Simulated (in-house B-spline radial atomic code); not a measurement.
**Xe³⁶⁺: ionisation energy by several methods**

How far do functionals differ on the ionisation energy of Xe³⁶⁺? Each run solves Xe³⁶⁺ and then the next ion ([Ne] 3s2 3p5).

The numbers are computed with in-house B-spline radial atomic code version 1 (scalar-relativistic (X2C), several functionals, spin-polarised; spherical all-electron atom at the radial basis limit), except any that are marked as measured or tabulated.

**1. The system**

| Item | Value |
| --- | --- |
| element | xenon (Z = 54) |
| charge | +36 |
| electrons | 18 |
| configuration | [Ne] 3s2 3p6 |
| nucleus | Fermi, rms radius 4.786 fm |

The outer shells:

[Ne] 3s2 3p6
```
[Ne] core
3s [↑↓]
3p [↑↓][↑↓][↑↓]
```

Where spins are not typed, each open shell is filled with up spins first.

**2. OLYP**

Settings, as recorded:

```ini
Z = 54
electrons = 18.0
configuration = [Ne] 3s2 3p6
hamiltonian = x2c
method = optx,lyp
spin_polarised = True
nucleus = fermi
rms_radius = 4.7859
mass_number = 132
atomic_mass = 131.90415508346
speed_of_light = 137.035999084
```

The program writes no log. Results of the run, from its result record (rounded, main fields):

```text
{
  "status": "converged",
  "scf [iteration, energy, orbital gradient]": [
    [1, -6389.81630294, 6.98],
    [2, -6423.80997737, 0.486],
    [3, -6424.14782774, 0.218],
    [4, -6424.21494914, 0.0974],
    [5, -6424.23128441, 0.0104],
    [6, -6424.23149224, 1.94e-05],
    [7, -6424.23149224, 6.95e-07],
    [8, -6424.23149224, 1.21e-08]
  ],
  "energy [hartree]": {"total": -6424.23149224, "kinetic": 6886.65791567, "nuclear": -14201.3310885, "coulomb": 1013.69752928, "xc": -123.255848707},
  "orbitals [hartree, bohr; up spins, the down spins are equal]": [
    ["name", "occ", "eps", "<r>", "<r^2>", "<1/r>", "r_max"],
    ["1s up", 1.0, -1333.0465, 0.026042, 0.00092973, 61.149, 0.016418],
    ["2s up", 1.0, -267.23727, 0.11289, 0.015064, 14.093, 0.096455],
    ["2p up", 3.0, -247.81662, 0.098842, 0.0119, 12.908, 0.077124],
    ["3s up", 1.0, -99.724199, 0.28, 0.089347, 5.4937, 0.26404],
    ["3p up", 3.0, -93.571001, 0.27267, 0.085849, 5.1425, 0.25489]
  ],
  "sum_r [bohr^k]": {"-1": 269.7759, "1": 3.066922, "2": 0.7971748},
  "radius_at_0.001 [bohr]": 0.8162,
  "radius_enclosing [bohr]": {"0.5": 0.1326, "0.9": 0.3423, "0.99": 0.4919},
  "slater [hartree]": {
    "F0(3s up,3s up)": 3.2054,
    "F0(3s up,3s down)": 3.2054,
    "F0(3s up,3p up)": 3.2458,
    "G1(3s up,3p up)": 2.095,
    "F0(3s up,3p down)": 3.2458,
    "F0(3s down,3s down)": 3.2054,
    "F0(3s down,3p up)": 3.2458,
    "F0(3s down,3p down)": 3.2458,
    "G1(3s down,3p down)": 2.095,
    "F0(3p up,3p up)": 3.2975,
    "F2(3p up,3p up)": 1.6535,
    "F0(3p up,3p down)": 3.2975,
    "F2(3p up,3p down)": 1.6535,
    "F0(3p down,3p down)": 3.2975,
    "F2(3p down,3p down)": 1.6535
  },
  "ionisation_energy [hartree]": 95.0510977
}
```

It took 0.1 s on 1 thread, shared host.

The run also solves the next ion with the same method; the record keeps the difference, ionisation_energy. radius_at_0.001 is where the density falls to 0.001 electrons per bohr³.

Radial density 4πr²n(r) and radial functions P(r) = rR(r):

```
r (bohr)      4πr²n  3s down  3p down
 0.00168      6.873   0.3004   0.0099
 0.00234      11.16   0.3818   0.0172
 0.00328      17.82   0.4801   0.0304
 0.00458      27.29   0.5891   0.0532
 0.00641      39.79   0.7002   0.0930
 0.00896      53.88   0.7899   0.1604
  0.0125      66.03   0.8195   0.2698
  0.0175      71.35   0.7303   0.4412
  0.0245      67.41   0.4531   0.6841
  0.0343      61.50  -0.0502   0.9787
  0.0479      67.78  -0.6996   1.2320
  0.0670      84.13  -1.2216   1.2500
  0.0937      79.62  -1.1449   0.7701
   0.131      46.21  -0.1526  -0.3037
   0.183      32.06   1.3391  -1.5595
   0.256      38.31   2.1691  -2.1336
   0.358      20.31   1.6454  -1.5729
   0.501      2.939   0.6123  -0.6040
   0.701    0.08280   0.0968  -0.1033
   0.980  0.0002597   0.0049  -0.0059
```

On the record's full grid the radial density has clear maxima near r = 0.018, 0.079, 0.26 bohr.

**3. exchange-only LDA**

Settings: those of step 2 with these lines changed.

```diff
@@ -4,3 +4,3 @@
 hamiltonian = x2c
-method = optx,lyp
+method = lda,
 spin_polarised = True
```

Main fields:

```text
{
  "status": "converged",
  "scf [iteration, energy, orbital gradient]": [
    [1, -6380.46677881, 6.86],
    [2, -6413.86519358, 0.541],
    [3, -6414.23903879, 0.24],
    [4, -6414.31228658, 0.107],
    [5, -6414.3297701, 0.012],
    [6, -6414.3300192, 2.27e-05],
    [7, -6414.3300192, 5.71e-07],
    [8, -6414.3300192, 1.32e-09]
  ],
  "energy [hartree]": {"total": -6414.3300192, "kinetic": 6875.88424321, "nuclear": -14189.8295604, "coulomb": 1012.86132178, "xc": -113.246023807},
  "orbitals [hartree, bohr; up spins, the down spins are equal]": [
    ["name", "occ", "eps", "<r>"],
    ["1s up", 1.0, -1331.4593, 0.026063],
    ["2s up", 1.0, -266.71322, 0.11306],
    ["2p up", 3.0, -247.37506, 0.098947],
    ["3s up", 1.0, -99.39395, 0.28042],
    ["3p up", 3.0, -93.305683, 0.27287]
  ],
  "sum_r [bohr^k]": {"-1": 269.546, "1": 3.069994, "2": 0.7989601},
  "ionisation_energy [hartree]": 94.7975817
}
```

Wall time 0.09 s (1 thread, shared host).

**4. LDA (VWN5)**

Settings: those of step 3 with these lines changed.

```diff
@@ -4,3 +4,3 @@
 hamiltonian = x2c
-method = lda,
+method = lda,vwn
 spin_polarised = True
```

Main fields:

```text
{
  "status": "converged",
  "scf [iteration, energy, orbital gradient]": [
    [1, -6382.60486448, 6.86],
    [2, -6416.05545179, 0.541],
    [3, -6416.42904568, 0.24],
    [4, -6416.50226955, 0.107],
    [5, -6416.51975642, 0.012],
    [6, -6416.52000479, 2.17e-05],
    [7, -6416.52000479, 5.53e-07],
    [8, -6416.52000479, 1.32e-09]
  ],
  "energy [hartree]": {"total": -6416.52000479, "kinetic": 6876.441071, "nuclear": -14190.4664874, "coulomb": 1012.94918941, "xc": -115.44377782},
  "orbitals [hartree, bohr; up spins, the down spins are equal]": [
    ["name", "occ", "eps", "<r>"],
    ["1s up", 1.0, -1331.6185, 0.026063],
    ["2s up", 1.0, -266.84529, 0.11306],
    ["2p up", 3.0, -247.50971, 0.098942],
    ["3s up", 1.0, -99.504285, 0.28038],
    ["3p up", 3.0, -93.416644, 0.27282]
  ],
  "sum_r [bohr^k]": {"-1": 269.558, "1": 3.0696, "2": 0.7987143},
  "ionisation_energy [hartree]": 94.9119447
}
```

It took 0.17 s on 1 thread, shared host.

**5. Hartree-Fock**

Settings: those of step 4 with these lines changed.

```diff
@@ -4,3 +4,3 @@
 hamiltonian = x2c
-method = lda,vwn
+method = hf
 spin_polarised = True
```

Main fields:

```text
{
  "status": "converged",
  "scf [iteration, energy, orbital gradient]": [
    [1, -6387.87584691, 7.05],
    [2, -6422.06126649, 0.327],
    [3, -6422.16584335, 0.154],
    [4, -6422.18884786, 0.0722],
    [5, -6422.1953464, 0.00427],
    [6, -6422.19536965, 4.19e-05],
    [7, -6422.19536965, 4.73e-07]
  ],
  "energy [hartree]": {"total": -6422.19536965, "kinetic": 6884.64969316, "nuclear": -14198.8571747, "coulomb": 1013.21340379, "exact_exchange": -121.201291936},
  "orbitals [hartree, bohr; up spins, the down spins are equal]": [
    ["name", "occ", "eps", "<r>"],
    ["1s up", 1.0, -1348.7299, 0.02603],
    ["2s up", 1.0, -272.77911, 0.11263],
    ["2p up", 3.0, -252.29689, 0.098647],
    ["3s up", 1.0, -101.85687, 0.28005],
    ["3p up", 3.0, -94.945019, 0.2734]
  ],
  "sum_r [bohr^k]": {"-1": 269.726, "1": 3.069691, "2": 0.7988966},
  "ionisation_energy [hartree]": 94.9052968
}
```

Run time: 0.13 s. Hardware: 1 thread, shared host.

**6. The ladder**

| method | rung | total energy (hartree) | ΔSCF (eV) | −ε highest (eV) | ΔSCF less tabulated (eV) |
| --- | --- | --- | --- | --- | --- |
| exchange-only LDA | LDA | -6414.3300 | 2579.57 | 2538.98 (3p up) | +23.57 |
| LDA (VWN5) | LDA | -6416.5200 | 2582.69 | 2542.00 (3p up) | +26.69 |
| OLYP | GGA | -6424.2315 | 2586.47 | 2546.20 (3p up) | +30.47 |
| Hartree-Fock | Hartree-Fock | -6422.1954 | 2582.50 | 2583.59 (3p up) | +26.50 |

The tabulated ionisation energy is 2556 ± 5 eV (tabulated theoretical; NIST Atomic Spectra Database). exchange-only LDA comes nearest (+23.57 eV) and OLYP is farthest (+30.47 eV, 1.2 %). Mean absolute error by rung (exchange-only levels left out): LDA 26.69 eV, GGA 30.47 eV, Hartree-Fock 26.50 eV. All methods miss on the same side by much the same amount, which points to something that they share. Relativistic terms that these runs lack can be as large as the gaps between close methods, so the nearest may be so by luck. Spin-orbit coupling is left out. Open shells are averaged (over orientations, and over spins where the run is restricted), while tables refer to the lowest levels.

Members of this set that are not shown: 3 used exact exchange with fractional occupations of an open shell, which is unsound here.

What each method cost (CPU seconds, one thread, shared host; runs marked * also made radial tables):

| method | CPU time | miss (eV) |
| --- | --- | --- |
| exchange-only LDA | 0.09 s | +23.57 |
| OLYP* | 0.1 s | +30.47 |
| Hartree-Fock | 0.13 s | +26.50 |
| LDA (VWN5) | 0.17 s | +26.69 |
